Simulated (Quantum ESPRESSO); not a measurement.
Crystal: ZrB.

```xyz
2
Lattice="0.0000 2.3250 2.3250 2.3250 0.0000 2.3250 2.3250 2.3250 0.0000" Properties=species:S:1:pos:R:3 pbc="T T T"
Zr    0.0000    0.0000    0.0000
B     2.3250    2.3250    2.3250
```

Base run:

- Program: Quantum ESPRESSO 7.5
- Functional: PBEsol
- Potentials or basis: GBRV 1.5 PBEsol
- Cutoff: 612 eV
- Density cutoff: 4898 eV
- k mesh: 10 × 10 × 10
- Occupations: fermi-dirac, width 0.05 eV
- Spin: no spin polarisation
- Hubbard terms: Zr d U = 6 eV

Its results: band gap on the k mesh none (metal or under the smearing width); pressure 41.0 GPa.

Task: After a change of settings the same cell gave: band gap on the k mesh none (metal or under the smearing width); pressure 32.4 GPa. Which change was it?
A. hubbard terms from Zr d U = 6 eV to Zr d U = 4 eV
B. hubbard terms from Zr d U = 6 eV to Zr d U = 2 eV
C. hubbard terms from Zr d U = 6 eV to none

Result: B.

Caveats: the pressure on the cell as given is tens of GPa; U without spin polarisation on a metal has little footing; the U is typed as a test and isn't derived for this compound.

Not every run made on this cell is shown here.

Wall times with 2 atoms in the input: PBEsol single point, 8.8 s; PBEsol+U single point (7 runs), 8 to 15 s each. They ran on 2 MPI ranks of Intel Xeon Platinum 8375C (Ice Lake). The times give a sense of scale, and aren't a controlled comparison. The hosts were shared, so the times are rough.
